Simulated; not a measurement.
**Xe in [Xe]: an all-electron calculation**

What are the levels of neutral xenon, how large are its shells, and how does its energy divide?

The numbers are computed with a radial shooting solver on a logarithmic mesh, Libxc functionals (Dirac Kohn-Sham, PBE, spin-unpolarised, spherical densities, finite nucleus), except any that are marked as measured or tabulated.

## Step 1: Starting point

* element: xenon (Z = 54)
* charge: 0
* electrons: 54
* configuration: [Xe]
* nuclear rms radius: 4.7859 fm

The outer shells:

Xe
```
[Kr] core
4d [↑↓][↑↓][↑↓][↑↓][↑↓]
5s [↑↓]
5p [↑↓][↑↓][↑↓]
```

## Step 2: Self-consistent calculation

The run's settings:

```text
Z 54
configuration [Xe] 6s0 4f0 5d0 6p0
relativity Dirac
functional pbe,pbe
spin unpolarised
j_filling energy
nucleus finite rms 4.7859 fm
c 137.035999084
```

On the command line:

```console
python run_ks.py task.json out
```

This one command runs every case of the session in turn.

What does the calculation give?

As calculated:

```
                        quantity                   value
                    total energy     -7450.00514 hartree
exchange-correlation share of it                  2.51 %
                            −T/E                  1.0623
          highest occupied level        5p3/2, -7.855 eV
    most extended occupied level  5p3/2, <r> = 2.35 bohr
 radius at density 0.001 e/bohr³               4.41 bohr
    maxima of the radial density                       4
         ionisation energy, NIST        12.130 (exp.) eV
```

The radial density shows 4 maxima for 5 occupied principal shells; where shells overlap, one shows as a shoulder or not at all. Relativity lifts −T/E to 1.062. The top level binds by 7.855 eV, 65 % of the NIST ionisation energy of 12.130 eV; the potential of a semilocal functional falls off too fast, so its top eigenvalue is too shallow. 

**Sources of the measured values.**

NIST reports: ionisation energy of Xe 12.1298 eV.

Timing: the run behind this took 0.16 s on one thread (processor not recorded).
